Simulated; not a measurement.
# Na3Sb: a point defect seen from the nuclei (Be on a Na site)

Wanted: the field gradients around Be on a Na site in Na3Sb, cell charge +1, before and after the neighbours move. The cell is a supercell built from an entry of the Crystallography Open Database (COD). Planned: a single point, then a relaxation, then a check of algorithm with chi_scale with accuracy.

Program: an electronic-structure code. Level of theory: DFT, PBE, plane-wave PAW, default files, scalar-relativistic, as far as a step names no other. These are calculated values, not measurements.

### 1 The starting structure

It takes space group Fmm2 (No. 42, orthorhombic). Conventional cell: a = 10.710 Å, b = 18.992 Å, c = 18.550 Å, α = 90.00°, β = 90.00°, γ = 90.00°. Be (site symmetry mm2) has 3 Sb at 3.09 Å and 6 Na at 3.47 Å as nearest neighbours. Around Na (site symmetry mm2) lie 3 Sb at 3.09 Å and 6 Na at 3.47 Å. Na (site symmetry m) is surrounded by 3 Sb at 3.09 Å and 6 Na at 3.47 Å. Na (site symmetry 2) is surrounded by 3 Sb at 3.09 Å and 6 Na at 3.47 Å. Na (site symmetry 1) is surrounded by 4 Sb at 3.16 to 3.47 Å and 7 Na at 3.17 to 3.47 Å. Na (site symmetry m) has 4 Sb at 3.16 to 3.47 Å and 7 Na at 3.17 to 3.47 Å as nearest neighbours. Only part of the 16 independent sites is listed.

Structure file:

```cif
data_structure
_symmetry_space_group_name_H-M 'P 1'
_symmetry_Int_Tables_number 1
_cell_length_a 13.2741
_cell_length_b 13.2741
_cell_length_c 10.9018
_cell_angle_alpha 128.545
_cell_angle_beta 128.545
_cell_angle_gamma 88.652
_cell_volume 943.30
loop_
_atom_site_label
_atom_site_type_symbol
_atom_site_fract_x
_atom_site_fract_y
_atom_site_fract_z
_atom_site_occupancy
Be1 Be 0.12500 0.12500 0.00000 1
Na1 Na 0.62500 0.62500 0.00000 1
Na2 Na 0.62500 0.12500 0.50000 1
Na3 Na 0.12500 0.62500 0.50000 1
Na4 Na 0.37500 0.37500 0.00000 1
Na5 Na 0.87500 0.87500 0.00000 1
Na6 Na 0.87500 0.37500 0.50000 1
Na7 Na 0.37500 0.87500 0.50000 1
Na8 Na 0.62483 0.45817 0.50000 1
Na9 Na 0.12483 0.95817 0.50000 1
Na10 Na 0.12483 0.45817 0.00000 1
Na11 Na 0.62483 0.95817 0.00000 1
Na12 Na 0.20817 0.37483 0.50000 1
Na13 Na 0.70817 0.87483 0.50000 1
Na14 Na 0.70817 0.37483 0.00000 1
Na15 Na 0.20817 0.87483 0.00000 1
Na16 Na 0.79183 0.62517 0.50000 1
Na17 Na 0.29183 0.12517 0.50000 1
Na18 Na 0.29183 0.62517 0.00000 1
Na19 Na 0.79183 0.12517 0.00000 1
Na20 Na 0.37517 0.54183 0.50000 1
Na21 Na 0.87517 0.04183 0.50000 1
Na22 Na 0.87517 0.54183 0.00000 1
Na23 Na 0.37517 0.04183 0.00000 1
Sb1 Sb 0.45833 0.29167 0.50000 1
Sb2 Sb 0.95833 0.79167 0.50000 1
Sb3 Sb 0.95833 0.29167 0.00000 1
Sb4 Sb 0.45833 0.79167 0.00000 1
Sb5 Sb 0.54167 0.70833 0.50000 1
Sb6 Sb 0.04167 0.20833 0.50000 1
Sb7 Sb 0.04167 0.70833 0.00000 1
Sb8 Sb 0.54167 0.20833 0.00000 1
```

Atom 1 of the input is the impurity.

### 2 Single point at the given positions

Contents of input.yaml:

```yaml
crystal:
  lattice:
    - [-8.0325025739, 4.6375675233, 9.496]
    - [8.0325025739, -4.6375675233, 9.496]
    - [2.6775008579, 4.6375675233, -9.496]
  atoms:
    - { symbol: Be, position: [0.125, 0.125, 0.0] }
    - { symbol: Na, position: [0.625, 0.625, 0.0] }
    - { symbol: Na, position: [0.625, 0.125, 0.5] }
    - { symbol: Na, position: [0.125, 0.625, 0.5] }
    - { symbol: Na, position: [0.375, 0.375, 0.0] }
    - { symbol: Na, position: [0.875, 0.875, 0.0] }
    - { symbol: Na, position: [0.875, 0.375, 0.5] }
    - { symbol: Na, position: [0.375, 0.875, 0.5] }
    - { symbol: Na, position: [0.6248333334, 0.4581666666, 0.5] }
    - { symbol: Na, position: [0.1248333334, 0.9581666666, 0.5] }
    - { symbol: Na, position: [0.1248333334, 0.4581666666, 0.0] }
    - { symbol: Na, position: [0.6248333334, 0.9581666666, 0.0] }
    - { symbol: Na, position: [0.2081666666, 0.3748333334, 0.5] }
    - { symbol: Na, position: [0.7081666667, 0.8748333334, 0.5] }
    - { symbol: Na, position: [0.7081666667, 0.3748333334, 0.0] }
    - { symbol: Na, position: [0.2081666666, 0.8748333334, 0.0] }
    - { symbol: Na, position: [0.7918333333, 0.6251666666, 0.5] }
    - { symbol: Na, position: [0.2918333334, 0.1251666666, 0.5] }
    - { symbol: Na, position: [0.2918333334, 0.6251666666, 0.0] }
    - { symbol: Na, position: [0.7918333333, 0.1251666666, 0.0] }
    - { symbol: Na, position: [0.3751666666, 0.5418333333, 0.5] }
    - { symbol: Na, position: [0.8751666666, 0.0418333334, 0.5] }
    - { symbol: Na, position: [0.8751666666, 0.5418333333, 0.0] }
    - { symbol: Na, position: [0.3751666666, 0.0418333334, 0.0] }
    - { symbol: Sb, position: [0.4583333334, 0.2916666666, 0.5] }
    - { symbol: Sb, position: [0.9583333334, 0.7916666666, 0.5] }
    - { symbol: Sb, position: [0.9583333334, 0.2916666666, 0.0] }
    - { symbol: Sb, position: [0.4583333334, 0.7916666666, 0.0] }
    - { symbol: Sb, position: [0.5416666666, 0.7083333334, 0.5] }
    - { symbol: Sb, position: [0.0416666667, 0.2083333334, 0.5] }
    - { symbol: Sb, position: [0.0416666667, 0.7083333334, 0.0] }
    - { symbol: Sb, position: [0.5416666666, 0.2083333334, 0.0] }
total_charge: 1
kpoints:
  mp_grid: { grid: [4, 4, 4] }
scf:
  occupations: { method: fermi_dirac, width: 0.01 }
hamiltonian:
  xc: pbe
  pseudopotentials: { kind: paw }
output:
  forces: true
  stress: true
  populations: true
  efg:
    quadrupole_moments_barn: { Be: 0.05288, Na: 0.104, Sb: -0.543 }
    contact_densities: true
```

Run with:

```console
dft run input.yaml --threads 4 --pin off --max-ram 8192MiB --backend cpu --events-out ev --progress --plain --runs-dir out
```

What it wrote:

```text
Warning: RAYON_NUM_THREADS=4 ignored (pool sized by the plan → 4); use --threads N
Sb: output.efg is read without spin–orbit coupling, which moves field gradients at and beside such atoms by some per cent and up to a factor of two; PAW files take it under magnetization.noncollinear and magnetization.spin_orbit
Engine: dft, x86_64-unknown-linux-gnu
Pseudopotentials: kind: paw
Pseudopotential: Be, paw, valence charge 2, recommended cutoff 420 eV (normal), Be.paw
Pseudopotential: Na, paw, valence charge 9, recommended cutoff 420 eV (normal), Na.paw
Pseudopotential: Sb, paw, valence charge 15, recommended cutoff 420 eV (normal), Sb.paw
Functional definition: PBE
  parameter kappa = 0.804
  parameter beta = 0.06672455060314922
  exchange = pbe_x(kappa = kappa, mu = beta*pi^2/3)
  correlation = pbe_c(beta = beta)
Crystal: 32 atoms, lattice volume = 943.302 Å³
Basis set: ecut = 420 eV, 18425 PW (Γ), exchange–correlation on 180×180×150 points (8 copies of the dense FFT grid, shifted against one another)
Bands: 197, of which v1, the nominal top of the filled ones, is band 164 counted from 1 (163 counted from 0)
Symmetry: 4 space group operations
Space group: Fmm2 (ITA 42), of the structure as read, at distance tolerance 9.8e-5 Å
k-points: 18 of 64 (time reversal used)
Non-local potential: Be, projectors of the file, l = 0: 2, l = 1: 2, l = 2: 1
Non-local potential: Na, projectors of the file, l = 0: 3, l = 1: 2, l = 2: 1
Non-local potential: Sb, projectors of the file, l = 0: 2, l = 1: 2, l = 2: 2, l = 3: 2
PAW form: soft (Blöchl's): semilocal exchange-correlation on the pseudo side does not see the compensation charge
PAW one-centre angular grid: Be, 110 points (default); XC on 64 Gauss nodes
PAW one-centre angular grid: Na, 110 points (default); XC on 64 Gauss nodes
PAW one-centre angular grid: Sb, 590 points (default); XC on 64 Gauss nodes
Initial density: superposition of atomic densities (neutral atoms scaled as one to the charged cell's electrons: chi_scale 0, normalization atom), corrected by the library's trained network
Initial wavefunctions: pseudopotential atomic-orbital guess
Functional: x = pbe(κ = 0.804, μ = 0.2195149727645171), c = pbe(β = 0.06672455060314922)
SCF iter   1: F=—  HF=-86172.172446 eV  |F-HF|=—  |Δ(HF+E_count)|=         —  Δρ=8.06e-3  dr2=1.14e0  ethr=1.77e-3  ⟨swp⟩=6.9  Hψ=13563  notcnv=0  defer=76
preconditioner: auto → Resta (q_TF=auto, 2.288 Å⁻¹)  ε∞=3.5  [insulator: Δε(μ)=0.234 eV  Ē_g=6.173 eV  σ=0.010 eV  W_gap=1.00  n_scr=182 (ndim 8)  ℏωp=9.7 eV  f_vac=0.070  D(μ)=0.00/eV (n_scr^D=0)  ε∞_Penn≈3.5]
SCF iter   2: F=—  HF=-86171.818671 eV  |F-HF|=—  |Δ(HF+E_count)|=   3.54e-1  Δρ=2.59e-3  dr2=1.96e-1  ethr=3.49e-4  ⟨swp⟩=3.7  Hψ=6817  notcnv=0  defer=457
SCF iter   3: F=—  HF=-86171.756954 eV  |F-HF|=—  |Δ(HF+E_count)|=   6.17e-2  Δρ=1.05e-3  dr2=3.02e-2  ethr=5.97e-5  ⟨swp⟩=3.0  Hψ=3699  notcnv=0  defer=457
SCF iter   4: F=—  HF=-86171.749879 eV  |F-HF|=—  |Δ(HF+E_count)|=   7.07e-3  Δρ=4.44e-4  dr2=6.36e-3  ethr=9.20e-6  ⟨swp⟩=3.7  Hψ=7533  notcnv=0  defer=457
SCF iter   5: F=—  HF=-86171.749867 eV  |F-HF|=—  |Δ(HF+E_count)|=   1.19e-5  Δρ=2.94e-4  dr2=4.27e-3  ethr=1.94e-6  ⟨swp⟩=2.1  Hψ=4650  notcnv=0  defer=460
SCF iter   6: F=—  HF=-86171.749370 eV  |F-HF|=—  |Δ(HF+E_count)|=   4.97e-4  Δρ=9.72e-5  dr2=4.66e-4  ethr=1.30e-6  ⟨swp⟩=2.0  Hψ=3507  notcnv=0  defer=460
SCF iter   7: F=—  HF=-86171.749346 eV  |F-HF|=—  |Δ(HF+E_count)|=   2.41e-5  Δρ=4.65e-5  dr2=7.77e-5  ethr=1.42e-7  ⟨swp⟩=2.0  Hψ=4577  notcnv=0  defer=460
SCF iter   8: F=—  HF=-86171.749618 eV  |F-HF|=—  |Δ(HF+E_count)|=   2.72e-4  Δρ=1.02e-5  dr2=4.91e-6  ethr=2.37e-8  ⟨swp⟩=2.0  Hψ=3521  notcnv=0  defer=460
SCF iter   9: F=—  HF=-86171.749619 eV  |F-HF|=—  |Δ(HF+E_count)|=   1.46e-6  Δρ=2.40e-6  dr2=1.61e-7  ethr=1.50e-9  ⟨swp⟩=2.0  Hψ=3681  notcnv=0  defer=460
SCF iter  10: F=-86171.749619 eV  HF=-86171.749619 eV  |F-HF|=1.89e-9  |Δ(HF+E_count)|=   8.48e-8  Δρ=1.15e-6  dr2=1.48e-8  ethr=3.05e-11  ⟨swp⟩=12.9  Hψ=18021  notcnv=0
SCF 1 converged in 10 iterations: F = -86171.749619 eV  dr2 = 1.48e-8
SCF converged after 10 iterations
Free energy (F): -86171.749619 eV
Harris-Foulkes:  -86171.749619 eV  (|F-HF|=1.89e-9)
Internal energy: -86171.747478 eV  (E = F + TS)
E sigma→0 (E₀):  -86171.748549 eV
Entropy (-TS):   -0.002142 eV (-0.067 meV/atom)
Fermi energy:    3.708162 eV
--- Per-component energies (eV) ---
  E_band       = -6879.050323
  E_kinetic    = 4439.508358
  E_local      = -46624.190381  (includes V_loc(G=0)·N_el)
  E_nonlocal   = 5555.590635
  E_hartree    = 18285.470485
  E_xc         = -2012.405280
  E_vxc        = -1928.778602  (∫ρ·V_xc dr)
  E_paw        = -42724.244133  (= ΣΔE_a)
  E_vpaw       = -4892.112867  (= ΣTr[D̂ρ^β])
  E_aug_tail   = -0.000703  (compensation charges beyond the density's cutoff)
  E_ewald      = -23091.476460
  E_smearing   = -0.002142  (= −TS)
  E_closure    = 0.000000  (closes the sum)
  E_deformation_potential = 9.577527  (in the stress; not in F)
  Σ components = -86171.749619   (vs F -86171.749619, Δ=0.00e0)
--- Forces (eV/Å), atoms counted from 1 ---
  atom   1  Be     0.00537602    -0.00310384     0.00000000
  atom   2  Na     0.17248920    -0.09958668     0.00000000
  atom   3  Na    -0.17330854    -0.09542764    -0.00000000
  atom   4  Na    -0.00401151     0.19780342    -0.00000000
  atom   5  Na     0.01887121    -0.01089530    -0.01101006
  atom   6  Na     0.01887121    -0.01089530     0.01101006
  atom   7  Na    -0.02030217     0.01172146    -0.00000000
  atom   8  Na    -0.02030217     0.01172146    -0.00000000
  atom   9  Na     0.01861693    -0.03090637     0.09805021
  atom  10  Na     0.03607417    -0.00066955     0.09805021
  atom  11  Na    -0.03524833     0.02035063     0.10201338
  atom  12  Na    -0.01724893     0.00995868     0.00859481
  atom  13  Na    -0.03170075    -0.02075205    -0.06435020
  atom  14  Na     0.00212143     0.03782968    -0.06435020
  atom  15  Na    -0.00154376     0.00089129    -0.30321749
  atom  16  Na     0.03167105    -0.01828529    -0.03771127
  atom  17  Na     0.03607417    -0.00066955    -0.09805021
  atom  18  Na     0.01861693    -0.03090637    -0.09805021
  atom  19  Na    -0.01724893     0.00995868    -0.00859481
  atom  20  Na    -0.03524833     0.02035063    -0.10201338
  atom  21  Na    -0.03170075    -0.02075205     0.06435020
  atom  22  Na     0.00212143     0.03782968     0.06435020
  atom  23  Na    -0.00154376     0.00089129     0.30321749
  atom  24  Na     0.03167105    -0.01828529     0.03771127
  atom  25  Sb    -0.01333170    -1.06980186     0.00000000
  atom  26  Sb     0.91980974     0.54644653     0.00000000
  atom  27  Sb    -0.92188706     0.53225174    -0.00000000
  atom  28  Sb     0.01494154    -0.00862650     0.00000000
  atom  29  Sb    -0.00645749     0.00372823     0.00000000
  atom  30  Sb    -0.00645749     0.00372823     0.00000000
  atom  31  Sb     0.00510702    -0.00294854    -0.10425046
  atom  32  Sb     0.00510702    -0.00294854     0.10425046
  max |Σ_I F_I| component: 1.55e-6 eV/Å
--- Stress (GPa, compression-positive) ---
       -0.399221       0.001261       0.000000
        0.001261      -0.397766       0.000000
        0.000000       0.000000       0.888984
  P = ⅓ Tr σ = 0.0307 GPa (0.307 kbar)
--- PAW observables at the nuclei: V_zz in 10²¹ V/m², potentials from the cell's mean, atoms counted from 1 ---
  atom   1  Be V_zz =    +0.529996   η = 0.0037   by run symmetry: allowed   C_q = +0.6777 MHz
            electrostatic potential = -235.229361 V   contact ρ = 239.338344 e/Å³
  atom   2  Na V_zz =    +1.570480   η = 0.0364   by run symmetry: allowed   C_q = +3.9493 MHz
            electrostatic potential = -975.072573 V   contact ρ = 5905.899560 e/Å³
  atom   3  Na V_zz =    +1.571085   η = 0.0349   by run symmetry: allowed   C_q = +3.9508 MHz
            electrostatic potential = -975.081839 V   contact ρ = 5905.900221 e/Å³
  atom   4  Na V_zz =    +1.571085   η = 0.0349   by run symmetry: allowed   C_q = +3.9508 MHz
            electrostatic potential = -975.081839 V   contact ρ = 5905.900221 e/Å³
  atom   5  Na V_zz =    +1.690633   η = 0.0093   by run symmetry: allowed   C_q = +4.2514 MHz
            electrostatic potential = -975.482960 V   contact ρ = 5905.911712 e/Å³
  atom   6  Na V_zz =    +1.690633   η = 0.0093   by run symmetry: allowed   C_q = +4.2514 MHz
            electrostatic potential = -975.482960 V   contact ρ = 5905.911712 e/Å³
  atom   7  Na V_zz =    +1.702183   η = 0.0127   by run symmetry: allowed   C_q = +4.2805 MHz
            electrostatic potential = -975.448975 V   contact ρ = 5905.918065 e/Å³
  atom   8  Na V_zz =    +1.702183   η = 0.0127   by run symmetry: allowed   C_q = +4.2805 MHz
            electrostatic potential = -975.448975 V   contact ρ = 5905.918065 e/Å³
  atom   9  Na V_zz =    -0.463124   η = 0.0811   by run symmetry: allowed   C_q = -1.1646 MHz
            electrostatic potential = -975.021990 V   contact ρ = 5905.497990 e/Å³
  atom  10  Na V_zz =    -0.463124   η = 0.0811   by run symmetry: allowed   C_q = -1.1646 MHz
            electrostatic potential = -975.021990 V   contact ρ = 5905.497990 e/Å³
  atom  11  Na V_zz =    -0.458628   η = 0.0843   by run symmetry: allowed   C_q = -1.1533 MHz
            electrostatic potential = -975.049604 V   contact ρ = 5905.496340 e/Å³
  atom  12  Na V_zz =    -0.544856   η = 0.0604   by run symmetry: allowed   C_q = -1.3702 MHz
            electrostatic potential = -975.166831 V   contact ρ = 5905.524193 e/Å³
  atom  13  Na V_zz =    -0.548287   η = 0.4732   by run symmetry: allowed   C_q = -1.3788 MHz
            electrostatic potential = -974.984574 V   contact ρ = 5905.424164 e/Å³
  atom  14  Na V_zz =    -0.548287   η = 0.4732   by run symmetry: allowed   C_q = -1.3788 MHz
            electrostatic potential = -974.984574 V   contact ρ = 5905.424164 e/Å³
  atom  15  Na V_zz =    -0.613011   η = 0.0057   by run symmetry: allowed   C_q = -1.5415 MHz
            electrostatic potential = -974.582322 V   contact ρ = 5905.732863 e/Å³
  atom  16  Na V_zz =    -0.489155   η = 0.5382   by run symmetry: allowed   C_q = -1.2301 MHz
            electrostatic potential = -974.932043 V   contact ρ = 5905.406353 e/Å³
  atom  17  Na V_zz =    -0.463124   η = 0.0811   by run symmetry: allowed   C_q = -1.1646 MHz
            electrostatic potential = -975.021990 V   contact ρ = 5905.497990 e/Å³
  atom  18  Na V_zz =    -0.463124   η = 0.0811   by run symmetry: allowed   C_q = -1.1646 MHz
            electrostatic potential = -975.021990 V   contact ρ = 5905.497990 e/Å³
  atom  19  Na V_zz =    -0.544856   η = 0.0604   by run symmetry: allowed   C_q = -1.3702 MHz
            electrostatic potential = -975.166831 V   contact ρ = 5905.524193 e/Å³
  atom  20  Na V_zz =    -0.458628   η = 0.0843   by run symmetry: allowed   C_q = -1.1533 MHz
            electrostatic potential = -975.049604 V   contact ρ = 5905.496340 e/Å³
  atom  21  Na V_zz =    -0.548287   η = 0.4732   by run symmetry: allowed   C_q = -1.3788 MHz
            electrostatic potential = -974.984574 V   contact ρ = 5905.424164 e/Å³
  atom  22  Na V_zz =    -0.548287   η = 0.4732   by run symmetry: allowed   C_q = -1.3788 MHz
            electrostatic potential = -974.984574 V   contact ρ = 5905.424164 e/Å³
  atom  23  Na V_zz =    -0.613011   η = 0.0057   by run symmetry: allowed   C_q = -1.5415 MHz
            electrostatic potential = -974.582322 V   contact ρ = 5905.732863 e/Å³
  atom  24  Na V_zz =    -0.489155   η = 0.5382   by run symmetry: allowed   C_q = -1.2301 MHz
            electrostatic potential = -974.932043 V   contact ρ = 5905.406353 e/Å³
  atom  25  Sb V_zz =   +26.452001   η = 0.1168   by run symmetry: allowed   C_q = -347.3063 MHz
            electrostatic potential = -8402.683058 V   contact ρ = 1350069.272837 e/Å³
  atom  26  Sb V_zz =   +26.452001   η = 0.1168   by run symmetry: allowed   C_q = -347.3063 MHz
            electrostatic potential = -8402.683058 V   contact ρ = 1350069.272834 e/Å³
  atom  27  Sb V_zz =   +26.732092   η = 0.1044   by run symmetry: allowed   C_q = -350.9839 MHz
            electrostatic potential = -8402.694331 V   contact ρ = 1350069.143213 e/Å³
  atom  28  Sb V_zz =    +0.193496   η = 0.7654   by run symmetry: allowed   C_q = -2.5405 MHz
            electrostatic potential = -8403.264658 V   contact ρ = 1350060.795637 e/Å³
  atom  29  Sb V_zz =    +2.242208   η = 0.1462   by run symmetry: allowed   C_q = -29.4395 MHz
            electrostatic potential = -8403.369529 V   contact ρ = 1350061.371509 e/Å³
  atom  30  Sb V_zz =    +2.242208   η = 0.1462   by run symmetry: allowed   C_q = -29.4395 MHz
            electrostatic potential = -8403.369529 V   contact ρ = 1350061.371509 e/Å³
  atom  31  Sb V_zz =    +4.855911   η = 0.1926   by run symmetry: allowed   C_q = -63.7566 MHz
            electrostatic potential = -8403.281152 V   contact ρ = 1350062.123983 e/Å³
  atom  32  Sb V_zz =    +4.855911   η = 0.1926   by run symmetry: allowed   C_q = -63.7566 MHz
            electrostatic potential = -8403.281152 V   contact ρ = 1350062.123983 e/Å³
--- Band table (eV; the first three rows and the last of 18) ---
[... 4 lines left out ...]
--- Löwdin populations: 32 sites ---
  site symbol       q [e]
     0     Be      1.0240
     1     Na      8.4748
     2     Na      8.4758
     3     Na      8.4758
     4     Na      8.4913
     5     Na      8.4913
     6     Na      8.4912
     7     Na      8.4912
     8     Na      8.4800
     9     Na      8.4800
    10     Na      8.4814
    11     Na      8.4854
    12     Na      8.4876
    13     Na      8.4876
    14     Na      8.4953
    15     Na      8.4851
    16     Na      8.4800
    17     Na      8.4800
    18     Na      8.4854
    19     Na      8.4814
    20     Na      8.4876
    21     Na      8.4876
    22     Na      8.4953
    23     Na      8.4851
    24     Sb     16.2963
    25     Sb     16.2963
    26     Sb     16.2963
    27     Sb     16.3716
    28     Sb     16.3543
    29     Sb     16.3543
    30     Sb     16.3433
    31     Sb     16.3433
  spilling = 0.003550 (of n_electrons = 328.000000)
```

Wall time 2.2 min (4 threads of an x86-64 CPU, shared host); peak memory 4.8 GiB.

At the end: no gap over 0.1 eV on the mesh, largest force 1.070 eV/Å, pressure 0.0 GPa.

Site by site (atoms counted from 1): 11 of 15, those nearest the defect, the farthest of each element and the two largest gradients.

| site | atoms | distance from the defect (Å) | V_zz (10²¹ V/m²) | η | C_Q (MHz) |
| --- | --- | --- | --- | --- | --- |
| Be | 1 | 0.00 | 0.53 | 0.00 | 0.678 (⁹Be) |
| Sb27 | 27 | 3.09 | 26.7 | 0.10 | -351 (¹²¹Sb) |
| Sb25 | 25, 26 | 3.09 | 26.5 | 0.12 | -347 (¹²¹Sb) |
| Na16 | 16, 24 | 3.47 | -0.49 | 0.54 | -1.23 (²³Na) |
| Na13 | 13, 14, 21, 22 | 3.47 | -0.55 | 0.47 | -1.38 (²³Na) |
| Na11 | 11, 20 | 4.42 | -0.46 | 0.08 | -1.15 (²³Na) |
| Na9 | 9, 10, 17, 18 | 4.42 | -0.46 | 0.08 | -1.16 (²³Na) |
| Na5 | 5, 6 | 4.75 | 1.69 | 0.01 | 4.25 (²³Na) |
| Na2 | 2, 3, 4 | 5.36 | 1.57 | 0.04 | 3.95 (²³Na) |
| Sb28 | 28 | 6.18 | 0.19 | 0.77 | -2.54 (¹²¹Sb) |
| Na7 | 7, 8 | 7.16 | 1.70 | 0.01 | 4.28 (²³Na) |

V_zz is the principal component of the electric field gradient with the largest magnitude, η = (V_xx − V_yy)/V_zz and C_Q = eQV_zz/h. Quadrupole moments are those of Pyykkö's year-2017 table.

Direction of the V_zz axis (Cartesian unit vector):

| site | atom | x | y | z |
| --- | --- | --- | --- | --- |
| Be | 1 | 0.00 | 0.00 | 1.00 |
| Na2 | 2 | 0.00 | 0.00 | 1.00 |
| Na5 | 5 | 0.00 | 0.00 | 1.00 |
| Na7 | 7 | 0.00 | 0.01 | 1.00 |
| Na9 | 9 | 0.02 | -0.01 | 1.00 |
| Na11 | 11 | -0.02 | 0.01 | 1.00 |
| Na12 | 12 | -0.02 | 0.01 | 1.00 |
| Na13 | 13 | 0.05 | 0.02 | 1.00 |
| Na15 | 15 | 0.00 | 0.00 | 1.00 |
| Na16 | 16 | -0.05 | 0.03 | 1.00 |

(Part 1 of 3 ends here.)
